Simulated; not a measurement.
# WH+ (septet): from Hartree-Fock to the top rungs at distance W1–H2 = 2.209 Å, def2-TZVP

Aim: climb from Hartree-Fock through coupled cluster and multireference methods for WH+ (septet) at one geometry and basis, and see what each rung misses.

The runs use an electronic-structure code, Gaussian basis; def2-TZVP, core rule «outside noble gas», up to 4 orbitals frozen.

Plan: UHF; CCSD(T) on ROHF; CCSD(T) on UHF; CISD; CCSDT(Q) on ROHF; CCSDT(Q) on UHF; CASSCF and MRCISD+Q, 6 electrons in 7 orbitals; CASSCF and NEVPT2, 6 electrons in 7 orbitals; Full CI; Full CI in the symmetry of the determinant.

31 further runs of the same task are left out: 29 that didn't finish, 2 set aside as unsound or not needed.

### 1 The geometry

The geometry derives from a PBE0/def2-TZVP stationary point (not a proven minimum). One bond is set to the value named and the two fragments are kept rigid. No spin-orbit coupling is included. Elements past krypton take def2 core potentials.

2 atoms, charge 1, spin multiplicity 7.

Atoms are counted from 1 here; the program's logs count them from 0.

Bond lengths: W1–H2 2.209 Å.

In the tables R marks a restricted open-shell determinant and U an unrestricted one; 'valence' is the active space of 6 electrons in 7 orbitals; energies count from the table's Hartree-Fock row.

### 2 UHF

Input file in.yaml:

```yaml
crystal:
  periodic: [false, false, false]
  atoms:
    - {symbol: W, position_ang: [0.000000, 0.000000, 0.000000]}
    - {symbol: H, position_ang: [0.000000, 0.000000, 2.209000]}
basis:
  gaussian: {orbitals: def2-TZVP}
total_charge: 1
magnetization: {spin_polarized: true, initial_magnetization: 6}
hamiltonian: {xc: hf}
output: {orbitals: {seedname: orbitals}}
```

On the command line:

```console
$ dft run in.yaml --threads 1 --pin off --events-out ev --progress --plain --max-ram 2393MiB
```

What it wrote:

```text
Functional definition: HF
  name "HF"
  cite "Fock, Z. Phys. 61, 126 (1930) doi:10.1007/BF01340294"
  parent pbe
  exchange = exact_x
  correlation = 0
420 factors; integrals over basis functions are off by at most 1.3e-3 eV
mean field evaluation 1: about -1810.4815 eV, gradient 1.6e1 eV
mean field evaluation 2: about -1810.4913 eV, gradient 1.6e1 eV
mean field evaluation 4: about -1812.4183 eV, gradient 2.0e0 eV
mean field evaluation 8: about -1812.5069 eV, gradient 1.3e-1 eV
mean field evaluation 16: about -1811.5804 eV, gradient 3.8e-1 eV
mean field evaluation 32: about -1812.2090 eV, gradient 9.9e-1 eV
mean field evaluation 64: about -1811.5736 eV, gradient 3.0e-1 eV
mean field evaluation 96: about -1811.2760 eV, gradient 8.3e-2 eV
mean field evaluation 128: about -1811.5801 eV, gradient 7.0e-1 eV
mean field -1812.50751870 eV, -66.6084227506 hartree, gradient 4.6e-5 eV, S^2 12.004874; 4 other end points of the search recorded, 0 dependent functions left out
reference -1812.50751870 eV, -66.6084227506 hartree; 10, 4 occupied and 36, 42 virtual orbitals, 420 factors
Total energy: -1812.50751870 eV, -66.6084227506 hartree
```

Run time: 1.7 s. Hardware: 1 thread of Arm Neoverse N1, shared host.

From the report: ⟨S²⟩ of the determinant 12.005 (pure septet: 12.00).

### 3 CCSD(T) on ROHF

Input file in.yaml:

```yaml
crystal:
  periodic: [false, false, false]
  atoms:
    - {symbol: W, position_ang: [0.000000, 0.000000, 0.000000]}
    - {symbol: H, position_ang: [0.000000, 0.000000, 2.209000]}
basis:
  gaussian: {orbitals: def2-TZVP}
total_charge: 1
magnetization: {spin_polarized: false, initial_magnetization: 6}
correlation: {method: ccsd_t, electrons: outside_noble_gas}
```

Launched as before.

What it wrote (excerpt; [...] marks lines left out):

```text
Functional definition: HF
  name "HF"
  cite "Fock, Z. Phys. 61, 126 (1930) doi:10.1007/BF01340294"
  parent pbe
[...]
420 factors; integrals over basis functions are off by at most 1.3e-3 eV
[...]
mean field -1812.37581820 eV, -66.6035828463 hartree, gradient 2.2e-6 eV, S^2 12.000000; 14 other end points of the search recorded, 0 dependent functions left out
[...]
determinant -1812.37581820 eV, -66.6035828463 hartree, with singles and doubles -1813.81692570 eV, -66.6565425702 hartree
determinant -1811.45911726 eV, -66.5698947084 hartree, with singles and doubles -1812.74643433 eV, -66.6172027379 hartree
determinant -1811.37158824 eV, -66.5666780759 hartree, with singles and doubles -1812.65102442 eV, -66.6136964883 hartree
determinant -1811.16048725 eV, -66.5589202577 hartree, with singles and doubles -1812.52887969 eV, -66.6092077525 hartree
4 core orbitals not correlated: weight in the atoms' cores, before any rotation towards them, 1.000 or more for the frozen orbitals, at most 0.000 for the correlated occupied ones
reference -1812.37581820 eV, -66.6035828463 hartree; 6, 0 occupied and 36, 42 virtual orbitals, 420 factors
second order -1.21340095 eV of doubles, -0.00000649 eV of singles
cycle   1  -1.44504920 eV  change   -3.9e-2 eV  update   1.1e-2
[...]
cycle  10  -1.45298738 eV  change   -5.3e-7 eV  update   3.3e-6
perturbative correction -0.01173395 eV, -0.0004312147 hartree
Total energy: -1813.84053953 eV, -66.6574103624 hartree
```

Wall time 3.5 s (1 thread of Arm Neoverse N1, shared host).

From the report: correlation -1.4647 eV; T1 0.016; largest double amplitude 0.04.

### 4 CCSD(T) on UHF

Edit in.yaml of step 3 so:

```diff
@@ -8,3 +8,3 @@
 total_charge: 1
-magnetization: {spin_polarized: false, initial_magnetization: 6}
+magnetization: {spin_polarized: true, initial_magnetization: 6}
 correlation: {method: ccsd_t, electrons: outside_noble_gas}
```

The command is unchanged.

What it wrote (excerpt; [...] marks lines left out):

```text
Functional definition: HF
  name "HF"
  cite "Fock, Z. Phys. 61, 126 (1930) doi:10.1007/BF01340294"
  parent pbe
[...]
420 factors; integrals over basis functions are off by at most 1.3e-3 eV
[...]
mean field -1812.50751870 eV, -66.6084227506 hartree, gradient 3.0e-6 eV, S^2 12.004874; 16 other end points of the search recorded, 0 dependent functions left out
determinant -1812.50751870 eV, -66.6084227506 hartree, with singles and doubles -1813.93649039 eV, -66.6609364915 hartree
determinant -1811.58419137 eV, -66.5744910971 hartree, with singles and doubles -1812.86291310 eV, -66.6214832537 hartree
determinant -1811.49710896 eV, -66.5712908775 hartree, with singles and doubles -1812.76784720 eV, -66.6179896464 hartree
determinant -1811.27531243 eV, -66.5631400054 hartree, with singles and doubles -1812.63600200 eV, -66.6131444248 hartree
4 core orbitals not correlated: weight in the atoms' cores, before any rotation towards them, 0.999 or more for the frozen orbitals, at most 0.000 for the correlated occupied ones
reference -1812.50751870 eV, -66.6084227506 hartree; 6, 0 occupied and 36, 42 virtual orbitals, 420 factors
second order -1.20332254 eV of doubles, -0.00000000 eV of singles
cycle   1  -1.43289271 eV  change   -3.9e-2 eV  update   1.1e-2
[...]
cycle  10  -1.44056069 eV  change   -4.6e-7 eV  update   3.0e-6
perturbative correction -0.01138423 eV, -0.0004183628 hartree
Total energy: -1813.95946362 eV, -66.6617807421 hartree
```

Run time: 3.2 s. Hardware: 1 thread of Arm Neoverse N1, shared host.

From the report: ⟨S²⟩ of the determinant 12.005 (pure septet: 12.00); correlation -1.4519 eV; T1 0.015; largest double amplitude 0.04.

### 5 CISD

Input file in.yaml:

```yaml
crystal:
  periodic: [false, false, false]
  atoms:
    - {symbol: W, position_ang: [0.000000, 0.000000, 0.000000]}
    - {symbol: H, position_ang: [0.000000, 0.000000, 2.209000]}
basis:
  gaussian: {orbitals: def2-TZVP}
total_charge: 1
magnetization: {spin_polarized: false, initial_magnetization: 6}
correlation: {active_space: {ras: {orbitals: [0, 6, 36], electrons: 6, max_holes: 2, max_particles: 2}, fixed_orbitals: true}}
```

Launched as before.

What it wrote:

```text
Functional definition: HF
  name "HF"
  cite "Fock, Z. Phys. 61, 126 (1930) doi:10.1007/BF01340294"
  parent pbe
  exchange = exact_x
  correlation = 0
420 factors; integrals over basis functions are off by at most 1.3e-3 eV
mean field evaluation 1: about -1810.2356 eV, gradient 1.9e1 eV
mean field evaluation 2: about -1810.2427 eV, gradient 1.9e1 eV
mean field evaluation 4: about -1812.3214 eV, gradient 2.5e0 eV
mean field evaluation 8: about -1812.3755 eV, gradient 1.6e-1 eV
mean field evaluation 16: about -1811.4516 eV, gradient 1.1e0 eV
mean field evaluation 32: about -1811.5265 eV, gradient 8.9e-1 eV
mean field evaluation 64: about -1812.3712 eV, gradient 4.6e-1 eV
mean field evaluation 96: about -1811.6346 eV, gradient 2.2e0 eV
mean field -1812.37581820 eV, -66.6035828463 hartree, gradient 2.2e-6 eV, S^2 12.000000; 12 other end points of the search recorded, 0 dependent functions left out
reference -1812.37581820 eV, -66.6035828463 hartree; 10, 4 occupied and 36, 42 virtual orbitals, 420 factors
state -1813.80306588 eV, -66.6560332314 hartree
Total energy: -1813.80306588 eV, -66.6560332314 hartree
```

Run time: 2.3 s. Hardware: 1 thread of Arm Neoverse N1, shared host.

From the report: 2,396 determinants.

### 6 CCSDT(Q) on ROHF

Edit in.yaml of step 5 so:

```diff
@@ -9,2 +9,2 @@
 magnetization: {spin_polarized: false, initial_magnetization: 6}
-correlation: {active_space: {ras: {orbitals: [0, 6, 36], electrons: 6, max_holes: 2, max_particles: 2}, fixed_orbitals: true}}
+correlation: {method: ccsdt_q, electrons: outside_noble_gas}
```

Launched as before.

What it wrote (excerpt; [...] marks lines left out):

```text
Functional definition: HF
  name "HF"
  cite "Fock, Z. Phys. 61, 126 (1930) doi:10.1007/BF01340294"
  parent pbe
[...]
677 factors; integrals over basis functions are off by at most 2.2e-7 eV
[...]
mean field -1812.37584944 eV, -66.6035839943 hartree, gradient 2.2e-6 eV, S^2 12.000000; 14 other end points of the search recorded, 0 dependent functions left out
[...]
determinant -1812.37584944 eV, -66.6035839943 hartree, with singles and doubles -1813.81695111 eV, -66.6565435039 hartree
determinant -1811.45914468 eV, -66.5698957157 hartree, with singles and doubles -1812.74645619 eV, -66.6172035412 hartree
determinant -1811.37161576 eV, -66.5666790874 hartree, with singles and doubles -1812.65104801 eV, -66.6136973553 hartree
determinant -1811.16052026 eV, -66.5589214710 hartree, with singles and doubles -1812.52890607 eV, -66.6092087220 hartree
4 core orbitals not correlated: weight in the atoms' cores, before any rotation towards them, 1.000 or more for the frozen orbitals, at most 0.000 for the correlated occupied ones
reference -1812.37584944 eV, -66.6035839943 hartree; 6, 0 occupied and 36, 42 virtual orbitals, 677 factors
second order -1.21339580 eV of doubles, -0.00000649 eV of singles
cycle   1  -1.39550640 eV  change   -1.8e-1 eV  update   3.1e-2
[...]
cycle  13  -1.46819047 eV  change    8.9e-8 eV  update   7.0e-7
perturbative correction -0.00062778 eV, -0.0000230705 hartree
Total energy: -1813.84466769 eV, -66.6575620694 hartree
```

Run time: 13 s. Hardware: 1 thread of Arm Neoverse N1, shared host.

From the report: correlation -1.4688 eV; T1 0.018; largest double amplitude 0.04.

### 7 CCSDT(Q) on UHF

Edit in.yaml of step 6 so:

```diff
@@ -8,3 +8,3 @@
 total_charge: 1
-magnetization: {spin_polarized: false, initial_magnetization: 6}
+magnetization: {spin_polarized: true, initial_magnetization: 6}
 correlation: {method: ccsdt_q, electrons: outside_noble_gas}
```

Launched as before.

What it wrote (excerpt; [...] marks lines left out):

```text
Functional definition: HF
  name "HF"
  cite "Fock, Z. Phys. 61, 126 (1930) doi:10.1007/BF01340294"
  parent pbe
[...]
677 factors; integrals over basis functions are off by at most 2.2e-7 eV
[...]
mean field -1812.50755022 eV, -66.6084239090 hartree, gradient 3.0e-6 eV, S^2 12.004874; 16 other end points of the search recorded, 0 dependent functions left out
determinant -1812.50755022 eV, -66.6084239090 hartree, with singles and doubles -1813.93651609 eV, -66.6609374359 hartree
determinant -1811.58421908 eV, -66.5744921152 hartree, with singles and doubles -1812.86293514 eV, -66.6214840636 hartree
determinant -1811.49713668 eV, -66.5712918962 hartree, with singles and doubles -1812.76787097 eV, -66.6179905198 hartree
determinant -1811.27534575 eV, -66.5631412298 hartree, with singles and doubles -1812.63602885 eV, -66.6131454115 hartree
4 core orbitals not correlated: weight in the atoms' cores, before any rotation towards them, 0.999 or more for the frozen orbitals, at most 0.000 for the correlated occupied ones
reference -1812.50755022 eV, -66.6084239090 hartree; 6, 0 occupied and 36, 42 virtual orbitals, 677 factors
second order -1.20331733 eV of doubles, -0.00000000 eV of singles
cycle   1  -1.38408545 eV  change   -1.8e-1 eV  update   3.1e-2
[...]
cycle  13  -1.45525707 eV  change    6.7e-8 eV  update   6.4e-7
perturbative correction -0.00061378 eV, -0.0000225562 hartree
Total energy: -1813.96342108 eV, -66.6619261760 hartree
```

Wall time 12 s (1 thread of Arm Neoverse N1, shared host).

From the report: ⟨S²⟩ of the determinant 12.005 (pure septet: 12.00); correlation -1.4559 eV; T1 0.017; largest double amplitude 0.04.

(Continued in part 2 of 2.)
